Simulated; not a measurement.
**MnCo: the effect of functional**

MnCo:

```
Co Mn
1.0
     2.87250    0.00000    0.00000
     0.00000    2.87250    0.00000
     0.00000    0.00000    2.87250
Co Mn
1 1
Cartesian
  1.4362 1.4362 1.4362
  0.0000 0.0000 0.0000
```

The cell comes from a database or a generator and needn't be the stable form of this composition.

The cell isn't the ideal one: volume scaled by 1.02.

Alike in all runs:

| Item | Value |
| --- | --- |
| Program | unnamed code |
| Task | single point |
| Potentials or basis | built-in PAW |
| k mesh | 9 × 9 × 9 |
| Occupations | fermi-dirac, width 0.05 eV |
| Spin | collinear spin, ferromagnetic start |
| Starting moments | [2.0, 4.0] μB |

| functional | cutoff | pressure (GPa) | moment (μB) |
| --- | --- | --- | --- |
| LDA | 420 eV (not typed: the program's choice for these potentials) | -20.2 | 4.02 |
| PBEsol | 420 eV (not typed: the program's choice for these potentials) | ? | ? |
| r2SCAN | 500 eV (not typed: the program's choice for these potentials) | -6.0 | 4.06 |

What does the run with functional PBEsol give?

Pressure -12.8 GPa; moment 4.04 μB.

Caveats: the PAW data sets come from PBE, with cores solved anew for the run's functional, which leaves a small shift of forces and pressure; the magnetic or orbital state may not be the lowest (some runs).

Wall time of the runs with 2 atoms in the input: LDA single point, 4 s; PBEsol single point, 4.5 s; r2SCAN single point, 12 s. They ran on one thread of Intel Xeon at 2.3 GHz. The times give a sense of scale, and aren't a controlled comparison. The hosts were shared, so the times are rough. The program was a development build.
